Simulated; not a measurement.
# La3Pt4: structure and electronic properties, part 2 of 2

This session takes La3Pt4 and sets out to find the equilibrium cell and compute bands, density of states and charges.

DFT r2SCAN, scalar-relativistic, plane waves, PAW. The steps go on from the part before.

### Step 4. Electronic structure at the relaxed geometry

Contents of input.yaml:

```yaml
crystal:
  lattice:
    - [6.9673677045, 4.0226116198, 1.9422392288]
    - [-6.9673677045, 4.0226116198, 1.9422392288]
    - [0.0, -8.0452232395, 1.9422392289]
  atoms:
    - { symbol: La, position: [0.0325888287, 0.4079346482, 0.2830524946] }
    - { symbol: La, position: [0.2830524946, 0.0325888287, 0.4079346482] }
    - { symbol: La, position: [0.4079346482, 0.2830524946, 0.0325888287] }
    - { symbol: La, position: [0.9674111713, 0.5920653518, 0.7169475054] }
    - { symbol: La, position: [0.7169475054, 0.9674111713, 0.5920653518] }
    - { symbol: La, position: [0.5920653518, 0.7169475054, 0.9674111713] }
    - { symbol: Pt, position: [0.0, 0.0, 0.0] }
    - { symbol: Pt, position: [0.5, 0.5, 0.5] }
    - { symbol: Pt, position: [0.0577178078, 0.2215614131, 0.5578758737] }
    - { symbol: Pt, position: [0.5578758737, 0.0577178078, 0.2215614131] }
    - { symbol: Pt, position: [0.2215614131, 0.5578758737, 0.0577178078] }
    - { symbol: Pt, position: [0.9422821922, 0.7784385869, 0.4421241263] }
    - { symbol: Pt, position: [0.4421241263, 0.9422821922, 0.7784385869] }
    - { symbol: Pt, position: [0.7784385869, 0.4421241263, 0.9422821922] }
basis:
  ecutwfc: 500
kpoints:
  mp_grid: { grid: [9, 9, 9] }
  band_path:
    path:
      - [[0.0, 0.0, 0.0], [0.5, 0.0, 0.0], [0.5, -0.5, 0.5], [0.20552087, -0.79447913, 0.20552087]]
      - [[0.20552087, 0.20552087, 0.20552087], [0.0, 0.0, 0.0], [0.5, -0.5, 0.0]]
    npoints: 10
hamiltonian:
  xc: r2scan
scf:
  occupations: { method: gaussian, width: 0.1 }
  n_extra_bands: 35
output:
  forces: true
  stress: true
  eigenvalues: true
  populations: true
  dos: { projected: true, de: 0.02, nscf_kmesh: { grid: [14, 14, 14] } }
  bader: false
```

On the command line:

```
dft run input.yaml --threads 8 --pin off --max-ram 22528MiB --backend cpu --events-out ev --progress --plain --runs-dir out
```

The program printed:

```text
Warning: RAYON_NUM_THREADS=8 ignored (pool sized by the plan → 8); use --threads N
La: projections on atomic orbitals take those of the free atom [Kr 4d10] 4f0 5s2 5p6 5d1 6s2, of charge +0.00 (hamiltonian.pseudopotentials.projection_atoms); the dataset's partial waves leave at most 1.9e-5 of an orbital's norm unspanned inside its sphere
scf.n_extra_bands = 35 over 105 filled bands (N_el = 210.0): the run solves 140 bands
Engine: dft, aarch64-unknown-linux-gnu
Pseudopotentials: kind: paw
Pseudopotential: La, paw, valence charge 11, recommended cutoff 500 eV (meta_gga), La.paw
Pseudopotential: Pt, paw, valence charge 18, recommended cutoff 500 eV (meta_gga), Pt.paw
Functional definition: r2SCAN
  parameter k0 = 0.174
  parameter k1 = 0.065
  parameter a1 = 4.9479
  exchange = r2scan_x(k0 = k0, k1 = k1, a1 = a1)
  correlation = r2scan_c
Crystal: 14 atoms, lattice volume = 326.611 Å³
Basis set: ecut = 500 eV, 8299 PW (Γ), exchange–correlation on 256×256×256 points (64 copies of the dense FFT grid, shifted against one another)
Bands: 140, of which v1, the nominal top of the filled ones, is band 105 counted from 1 (104 counted from 0)
Symmetry: 6 space group operations
Space group: R-3 (ITA 148), of the structure as read, at distance tolerance 6.9e-5 Å
k-points: 125 of 729
Non-local potential: La, projectors of the file, l = 0: 3, l = 1: 2, l = 2: 2, l = 3: 3
Non-local potential: Pt, projectors of the file, l = 0: 3, l = 1: 2, l = 2: 2, l = 3: 1
PAW form: soft (Blöchl's): semilocal exchange-correlation on the pseudo side does not see the compensation charge
PAW frozen core: La, regenerated for the run's functional (the file was generated under x = pbe(κ = 0.804, μ = 0.2195149727645171), c = pbe(β = 0.06672455060314922))
PAW frozen core: Pt, regenerated for the run's functional (the file was generated under x = pbe(κ = 0.804, μ = 0.2195149727645171), c = pbe(β = 0.06672455060314922))
PAW one-centre angular grid: La, 974 points (default); XC on 160 Gauss nodes
PAW one-centre angular grid: Pt, 590 points (default); XC on 160 Gauss nodes
Initial density: superposition of atomic densities (neutral atoms: chi_scale 0, normalization atom), corrected by the library's trained network
Initial wavefunctions: pseudopotential atomic-orbital guess
Functional: x = r2scan, c = r2scan; τ floored in thin density (d = 2e-4 eV/Å³)
SCF iter   1: F=—  HF=-137899.556833 eV  |F-HF|=—  |Δ(HF+E_count)|=         —  Δρ=2.02e-2  dr2=2.61e0  dr2_τ=2.78e-1  ethr=1.77e-3  ⟨swp⟩=7.0  Hψ=71631  notcnv=0  defer=10
preconditioner: auto → Kerker (q_TF=auto, 2.535 Å⁻¹)  [metal: Δε(μ)=0.003 eV  Ē_g=9.382 eV  σ=0.100 eV  W_gap=0.02  n_scr=96 (ndim 8)  ℏωp=23.8 eV  f_vac=0.000  D(μ)=5.95/eV (n_scr^D=42)]
SCF iter   2: F=—  HF=-137899.596611 eV  |F-HF|=—  |Δ(HF+E_count)|=   3.98e-2  Δρ=6.08e-3  dr2=2.17e-1  dr2_τ=6.82e-2  ethr=1.24e-3  ⟨swp⟩=3.0  Hψ=26644  notcnv=0  defer=3299
SCF iter   3: F=—  HF=-137899.600427 eV  |F-HF|=—  |Δ(HF+E_count)|=   3.82e-3  Δρ=3.05e-3  dr2=3.27e-2  dr2_τ=1.47e-3  ethr=1.03e-4  ⟨swp⟩=2.0  Hψ=20730  notcnv=0  defer=3299
SCF iter   4: F=—  HF=-137899.603291 eV  |F-HF|=—  |Δ(HF+E_count)|=   2.86e-3  Δρ=6.33e-4  dr2=1.88e-3  dr2_τ=7.77e-5  ethr=1.56e-5  ⟨swp⟩=2.0  Hψ=22694  notcnv=0  defer=3299
SCF iter   5: F=—  HF=-137899.603835 eV  |F-HF|=—  |Δ(HF+E_count)|=   5.43e-4  Δρ=2.29e-4  dr2=2.26e-4  dr2_τ=4.32e-5  ethr=8.95e-7  ⟨swp⟩=2.0  Hψ=23166  notcnv=0  defer=3299
SCF iter   6: F=—  HF=-137899.603864 eV  |F-HF|=—  |Δ(HF+E_count)|=   2.89e-5  Δρ=9.08e-5  dr2=3.58e-5  dr2_τ=7.01e-6  ethr=1.07e-7  ⟨swp⟩=2.0  Hψ=26411  notcnv=0  defer=3299
SCF iter   7: F=—  HF=-137899.604107 eV  |F-HF|=—  |Δ(HF+E_count)|=   2.43e-4  Δρ=2.71e-5  dr2=4.08e-6  dr2_τ=2.23e-7  ethr=1.70e-8  ⟨swp⟩=2.0  Hψ=29676  notcnv=0  defer=3299
SCF iter   8: F=—  HF=-137899.604108 eV  |F-HF|=—  |Δ(HF+E_count)|=   1.08e-6  Δρ=9.44e-6  dr2=8.16e-7  dr2_τ=6.73e-8  ethr=1.94e-9  ⟨swp⟩=2.0  Hψ=24394  notcnv=0  defer=3299
SCF iter   9: F=—  HF=-137899.604108 eV  |F-HF|=—  |Δ(HF+E_count)|=   1.10e-8  Δρ=5.07e-6  dr2=1.17e-7  dr2_τ=2.18e-8  ethr=3.88e-10  ⟨swp⟩=2.0  Hψ=24241  notcnv=0  defer=3299
SCF iter  10: F=-137899.604108 eV  HF=-137899.604108 eV  |F-HF|=1.38e-8  |Δ(HF+E_count)|=   5.06e-9  Δρ=1.61e-6  dr2=2.49e-8  dr2_τ=1.94e-9  ethr=4.76e-11  ⟨swp⟩=14.5  Hψ=103301  notcnv=0
SCF 1 converged in 10 iterations: F = -137899.604108 eV  dr2 = 2.49e-8
NSCF: frozen V_eff on 52 k-points
NSCF: frozen V_eff on 464 k-points
SCF converged after 10 iterations
Free energy (F): -137899.604108 eV
Harris-Foulkes:  -137899.604108 eV  (|F-HF|=1.38e-8)
Internal energy: -137899.572562 eV  (E = F + TS)
E sigma→0 (E₀):  -137899.588335 eV
Entropy (-TS):   -0.031545 eV (-2.253 meV/atom)
Fermi energy:    16.091764 eV
--- Per-component energies (eV) ---
  E_band       = -2131.641671
  E_kinetic    = 6286.449501
  E_local      = -19129.552826  (includes V_loc(G=0)·N_el)
  E_nonlocal   = 2187.262420
  E_hartree    = 7382.476846
  E_xc         = -2804.647371
  E_vxc        = -3682.538680  (∫ρ·V_xc dr)
  E_paw        = -108476.963297  (= ΣΔE_a)
  E_vpaw       = -2784.611155  (= ΣTr[D̂ρ^β])
  E_aug_tail   = 0.001185  (compensation charges beyond the density's cutoff)
  E_vtau       = 226.387318  (kinetic-family band-sum trace: ∫τ·v_τ [+ j·A + Jᵃ·Aᵃ] dr)
  E_ewald      = -23343.158139
  E_core_change = -1.440881  (= ΣΔE_core)
  E_smearing   = -0.031545  (= −TS)
  E_closure    = -0.000000  (closes the sum)
  Σ components = -137899.604108   (vs F -137899.604108, Δ=0.00e0)
--- Forces (eV/Å), atoms counted from 1 ---
  atom   1  La     0.00367294     0.00018319     0.00283420
  atom   2  La    -0.00199512     0.00308926     0.00283420
  atom   3  La    -0.00167782    -0.00327246     0.00283420
  atom   4  La    -0.00367294    -0.00018319    -0.00283420
  atom   5  La     0.00199512    -0.00308926    -0.00283420
  atom   6  La     0.00167782     0.00327246    -0.00283420
  atom   7  Pt     0.00000000     0.00000000     0.00000000
  atom   8  Pt     0.00000000     0.00000000     0.00000000
  atom   9  Pt     0.00057602     0.00145055     0.00090677
  atom  10  Pt    -0.00154422    -0.00022643     0.00090677
  atom  11  Pt     0.00096821    -0.00122412     0.00090677
  atom  12  Pt    -0.00057602    -0.00145055    -0.00090677
  atom  13  Pt     0.00154422     0.00022643    -0.00090677
  atom  14  Pt    -0.00096821     0.00122412    -0.00090677
  max |Σ_I F_I| component: 8.67e-18 eV/Å
--- Stress (GPa, compression-positive) ---
        0.027079      -0.000000       0.000000
        0.000000       0.027079      -0.000000
        0.000000      -0.000000      -0.014659
  P = ⅓ Tr σ = 0.0132 GPa (0.132 kbar)
--- Band table (eV; the first three rows and the last of 125) ---
  k-point 0: bands = ["-84.3630", "-84.1529", "-83.9741", "-83.9717", "-83.9717", "-83.9714", "-83.9690", "-83.9690", "-38.0356", "-38.0134", "-38.0134", "-37.7937", "-37.7903", "-37.7903", "-37.6898", "-37.6898", "-37.6848", "-37.6758", "-37.6758", "-37.6701", "-37.6178", "-37.6178", "-37.6161", "-37.6051", "-37.6051", "-37.5903", "-37.5745", "-37.5745", "-37.5722", "-37.5551", "-37.5435", "-37.5435", "-17.5702", "-17.4830", "-17.4830", "-17.4701", "-17.4701", "-17.4350", "-1.3999", "-1.2648", "-1.2648", "-1.1198", "-1.1181", "-1.1066", "-1.1066", "-0.9257", "-0.9257", "-0.9066", "-0.9066", "-0.7956", "-0.7622", "-0.7622", "-0.7434", "-0.6461", "-0.6039", "-0.6039", "9.4907", "10.7306", "11.1183", "11.2499", "11.2499", "11.6120", "11.6120", "11.7735", "11.7735", "11.9305", "11.9516", "11.9516", "12.0920", "12.0920", "12.2012", "12.2310", "12.3660", "12.3660", "12.4275", "12.4275", "12.7050", "12.7050", "12.7619", "12.8079", "12.9119", "12.9119", "13.0218", "13.0218", "13.0687", "13.1761", "13.3969", "13.3969", "13.6584", "13.6842", "13.6842", "13.7564", "13.7564", "13.8385", "13.8573", "13.9601", "13.9601", "14.0976", "14.3458", "14.6352", "14.6352", "14.6507", "14.6507", "15.4725", "16.1367", "16.1367", "16.4105", "16.4105", "16.9595", "17.2696", "17.4897", "17.4897", "17.7509", "17.7509", "17.8838", "17.8932", "17.8932", "18.1303", "18.1441", "18.1441", "18.3534", "18.5214", "18.5294", "18.6644", "18.6729", "18.6729", "18.6750", "18.6854", "18.6854", "18.7878", "18.7878", "18.8062", "18.8154", "18.8154", "18.8636", "18.8636", "18.9044", "18.9044", "18.9127", "18.9288"]
  k-point 1: bands = ["-84.3630", "-84.1529", "-83.9740", "-83.9718", "-83.9718", "-83.9713", "-83.9691", "-83.9690", "-38.0325", "-38.0133", "-38.0133", "-37.7969", "-37.7904", "-37.7904", "-37.6897", "-37.6897", "-37.6850", "-37.6757", "-37.6757", "-37.6703", "-37.6184", "-37.6181", "-37.6162", "-37.6047", "-37.6040", "-37.5901", "-37.5748", "-37.5747", "-37.5727", "-37.5546", "-37.5438", "-37.5435", "-17.5660", "-17.4878", "-17.4840", "-17.4697", "-17.4652", "-17.4370", "-1.3923", "-1.3023", "-1.2891", "-1.1682", "-1.0874", "-1.0818", "-1.0391", "-0.9801", "-0.9637", "-0.8753", "-0.8593", "-0.8243", "-0.7736", "-0.7597", "-0.7197", "-0.6689", "-0.6080", "-0.6036", "9.6132", "10.8100", "11.1466", "11.2444", "11.2950", "11.5851", "11.6019", "11.7629", "11.8534", "11.8691", "11.9414", "12.0034", "12.0915", "12.0986", "12.2257", "12.2926", "12.3465", "12.3635", "12.4505", "12.4682", "12.6702", "12.7312", "12.7757", "12.8243", "12.8604", "12.8646", "12.9997", "13.0239", "13.0952", "13.2033", "13.3780", "13.3981", "13.6090", "13.6433", "13.6514", "13.7449", "13.7677", "13.8144", "13.9246", "13.9690", "13.9748", "14.0327", "14.3571", "14.4973", "14.5671", "14.7159", "14.8312", "15.3142", "15.9666", "16.1240", "16.3213", "16.4033", "16.8705", "17.1434", "17.4670", "17.5584", "17.7454", "17.8316", "17.8770", "17.9167", "18.0040", "18.1357", "18.1789", "18.2360", "18.3878", "18.4629", "18.6049", "18.6469", "18.6605", "18.6634", "18.6878", "18.7013", "18.7038", "18.7830", "18.7873", "18.8090", "18.8108", "18.8260", "18.8508", "18.8624", "18.8933", "18.9003", "18.9147", "18.9291"]
  k-point 2: bands = ["-84.3629", "-84.1529", "-83.9739", "-83.9721", "-83.9720", "-83.9710", "-83.9691", "-83.9689", "-38.0243", "-38.0133", "-38.0133", "-37.8053", "-37.7904", "-37.7904", "-37.6896", "-37.6895", "-37.6857", "-37.6754", "-37.6753", "-37.6707", "-37.6196", "-37.6190", "-37.6163", "-37.6040", "-37.6013", "-37.5897", "-37.5756", "-37.5754", "-37.5735", "-37.5533", "-37.5443", "-37.5434", "-17.5542", "-17.4950", "-17.4870", "-17.4688", "-17.4577", "-17.4425", "-1.3821", "-1.3461", "-1.3250", "-1.1929", "-1.0953", "-1.0718", "-1.0229", "-0.9785", "-0.9316", "-0.8761", "-0.8418", "-0.8268", "-0.7907", "-0.7876", "-0.7295", "-0.6657", "-0.6146", "-0.6031", "9.9560", "11.0200", "11.2237", "11.2565", "11.4075", "11.5814", "11.6124", "11.7842", "11.8212", "11.8939", "12.0110", "12.0527", "12.0901", "12.1348", "12.2241", "12.3418", "12.3841", "12.4213", "12.4606", "12.4786", "12.6080", "12.6268", "12.7589", "12.7893", "12.8397", "12.8992", "13.0279", "13.0371", "13.1416", "13.2373", "13.3775", "13.4034", "13.4467", "13.4998", "13.5585", "13.7238", "13.7666", "13.8190", "13.9211", "13.9349", "14.0067", "14.0702", "14.3084", "14.4428", "14.4886", "14.7774", "14.8501", "15.0016", "15.5885", "15.9977", "16.2712", "16.5634", "16.6974", "17.1025", "17.4688", "17.5335", "17.7417", "17.8248", "17.8754", "17.9763", "18.0912", "18.1687", "18.2650", "18.3260", "18.4777", "18.5572", "18.6282", "18.6352", "18.6557", "18.6566", "18.6954", "18.7170", "18.7363", "18.7858", "18.7939", "18.7995", "18.8073", "18.8192", "18.8424", "18.8565", "18.8886", "18.8995", "18.9175", "18.9296"]
  k-point 124: bands = ["-84.3629", "-84.1530", "-83.9733", "-83.9733", "-83.9710", "-83.9706", "-83.9705", "-83.9683", "-38.0131", "-38.0131", "-38.0068", "-37.8232", "-37.7906", "-37.7906", "-37.6901", "-37.6873", "-37.6872", "-37.6761", "-37.6731", "-37.6730", "-37.6207", "-37.6157", "-37.6152", "-37.6100", "-37.5949", "-37.5944", "-37.5743", "-37.5739", "-37.5738", "-37.5510", "-37.5506", "-37.5405", "-17.5089", "-17.5066", "-17.5051", "-17.4666", "-17.4654", "-17.4442", "-1.3479", "-1.3051", "-1.2857", "-1.2644", "-1.2475", "-1.1436", "-0.9899", "-0.9786", "-0.9691", "-0.8767", "-0.8669", "-0.8497", "-0.7749", "-0.7646", "-0.7577", "-0.6412", "-0.5929", "-0.5867", "11.2383", "11.2871", "11.3534", "11.3914", "11.4205", "11.5257", "11.5655", "12.0178", "12.0410", "12.0987", "12.1106", "12.1312", "12.1611", "12.2470", "12.2648", "12.2869", "12.3069", "12.3608", "12.4314", "12.4745", "12.5361", "12.6355", "12.6802", "12.7328", "12.7926", "12.8724", "12.8937", "12.9398", "12.9657", "13.1036", "13.1357", "13.1685", "13.3148", "13.3433", "13.3604", "13.5491", "13.8606", "13.9266", "13.9365", "13.9679", "14.0132", "14.0602", "14.1297", "14.2172", "14.2693", "14.3123", "14.6134", "15.6385", "15.8582", "15.9314", "16.4762", "16.5685", "16.7428", "16.9743", "17.1508", "17.2671", "17.3201", "17.7786", "17.8211", "18.0232", "18.0598", "18.3520", "18.4557", "18.4602", "18.4630", "18.5631", "18.6451", "18.6491", "18.6499", "18.6728", "18.7297", "18.7321", "18.7551", "18.7621", "18.7888", "18.8087", "18.8102", "18.8192", "18.8622", "18.8656", "18.8913", "18.8993", "18.9034", "18.9441"]
--- Löwdin populations: 14 sites ---
  site symbol       q [e]
     0     La     10.9067
     1     La     10.9067
     2     La     10.9067
     3     La     10.9067
     4     La     10.9067
     5     La     10.9067
     6     Pt     17.9261
     7     Pt     17.9876
     8     Pt     18.0124
     9     Pt     18.0124
    10     Pt     18.0124
    11     Pt     18.0124
    12     Pt     18.0124
    13     Pt     18.0124
  spilling = 0.002724 (of n_electrons = 210.000000)
```

It took 11 min on 8 threads of Arm Neoverse V1, shared host; peak memory 14 GiB.

By site:

| atom | Löwdin electrons |
| --- | --- |
| La1 | 10.91 |
| La2 | 10.91 |
| La3 | 10.91 |
| La4 | 10.91 |
| La5 | 10.91 |
| La6 | 10.91 |
| Pt7 | 17.93 |
| Pt8 | 17.99 |
| Pt9 | 18.01 |
| Pt10 | 18.01 |
| Pt11 | 18.01 |
| Pt12 | 18.01 |
| Pt13 | 18.01 |
| Pt14 | 18.01 |

The Löwdin counts miss 0.57 of the 210 electrons, which the atomic orbitals do not span, so they are no charges.

From bands.tsv, the levels nearest the Fermi level at the path's corners, in eV from the Fermi level:

| point | band 102 | band 103 | band 104 | band 105 | band 106 | band 107 | band 108 | band 109 |
| --- | --- | --- | --- | --- | --- | --- | --- | --- |
| Γ | -1.44 | -1.44 | -0.62 | 0.04 | 0.04 | 0.32 | 0.32 | 0.87 |
| L | -1.62 | -1.28 | -1.01 | -0.36 | 0.13 | 0.19 | 0.31 | 0.65 |
| T | -1.86 | -1.48 | -0.30 | -0.23 | -0.23 | 0.33 | 0.44 | 0.85 |
| P0 | -1.31 | -1.29 | -1.29 | -0.11 | -0.11 | 0.43 | 0.71 | 0.71 |
| P2 | -1.31 | -1.29 | -1.29 | -0.11 | -0.11 | 0.43 | 0.71 | 0.71 |
| Γ | -1.44 | -1.44 | -0.62 | 0.04 | 0.04 | 0.32 | 0.32 | 0.87 |
| F | -1.43 | -1.27 | -0.35 | 0.17 | 0.59 | 0.79 | 0.90 | 1.01 |

States per cell in windows of 1 eV, from dos.tsv and pdos.tsv (zero at the Fermi level):

```csv
from,to,total,La 5d,La 4f,Pt 6s,Pt 5d
-6,-5,3.97,0.65,0.01,1.36,1.09
-5,-4,20.31,3.51,0.16,2.25,13.37
-4,-3,31.76,2.69,0.41,0.88,26.61
-3,-2,26.58,1.95,0.41,0.78,22.54
-2,-1,11.43,1.71,0.23,1.44,7.40
-1,0,3.60,1.62,0.18,0.46,0.67
0,1,8.91,5.14,0.78,0.42,0.95
```

The solved bands begin to run out at 2.8 eV, so nothing above is shown.

A further 112 or so states lie below the table's range.

### Step 5. Summary of results

The summary covers parts 1 to 2.

```
                   quantity                                                                         value
relaxed cell (conventional)  a = 13.935 Å, b = 13.935 Å, c = 5.827 Å, α = 90.00°, β = 90.00°, γ = 120.00°
       space group (0.01 Å)                                                                 R-3 (No. 148)
                     volume                                                                 23.33 Å³/atom
                        gap                                                                  none (metal)
  states at the Fermi level                                                          7.63 per eV per cell
```

In words: Relaxation left the volume within 0.5 % of the start. There is no gap at this level. Of the projected weight within 0.25 eV of the Fermi level, the largest part is La 5d (60 %) and Pt 5d (13 %). Spin-orbit coupling is left out, which matters for the bands of La, Pt.
